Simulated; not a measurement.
# SrP2Os2: convergence with smearing width

Crystal: SrP2Os2.

```xyz
5
Lattice="-2.0294 2.0294 5.6993 2.0294 -2.0294 5.6993 2.0294 2.0294 -5.6993" Properties=species:S:1:pos:R:3 pbc="T T T"
Os    2.0294    0.0000    2.8496
Os    0.0000    2.0294    2.8496
Sr    0.0000    0.0000    0.0000
P     0.0000    0.0000    7.4108
P     0.0000    0.0000    3.9878
```

The cell comes from a database or a generator and needn't be the stable form of this composition.

| Property | Result |
| --- | --- |
| Program | unnamed code |
| Task | convergence study |
| Functional | r2SCAN |
| Potentials or basis | built-in PAW |
| Cutoff | 500 eV (not typed: the program's choice for these potentials) |
| k mesh | 8 × 8 × 8 |
| Occupations | cold, width 0.3 eV |
| Spin | no spin polarisation |

These are the settings of the first run; the series varies smearing width, with any setting tied to it.

Hardware: 2 threads of Arm Neoverse V2, on a shared host.

Task: The values tried are 0.3 eV, 0.2 eV, 0.15 eV, 0.1 eV, 0.05 eV, 0.025 eV, 0.01 eV, 0.005 eV, loosest first. From which on does the largest force stay within 0.005 eV/Å of the tightest run that finished?

Result: From 0.025 eV on.

```
smearing width  energy less the tightest run, at zero smearing (meV/atom)  largest force (eV/Å)  SCF cycles  CPU time (s)  peak memory (GiB)
        0.3 eV                                                       0.42                 0.029           8            23               0.62
        0.2 eV                                                       0.40                 0.032           8            23               0.63
       0.15 eV                                                       0.38                 0.029           8            23               0.62
        0.1 eV                                                       0.24                 0.031           8            23               0.62
       0.05 eV                                                       0.02                 0.040           7            22               0.62
      0.025 eV                                                       0.00                 0.035           7            22               0.62
       0.01 eV                                                       0.00                 0.034           7            23               0.62
      0.005 eV                                                       0.00                 0.034           7            23               0.62
```

Against the tightest run, the energy stays within 1 meV/atom from 0.3 eV on. Narrower smearing needs a denser k mesh, so at a fixed mesh the narrowest width isn't the most accurate. The tightest run that finished is the yardstick and may itself not be fully converged.

Caveat, for the tightest run too: the PAW data sets come from PBE, with cores solved anew for the run's functional, which leaves a small shift of forces and pressure. Spin-orbit coupling is left out, which matters for the levels of Os.
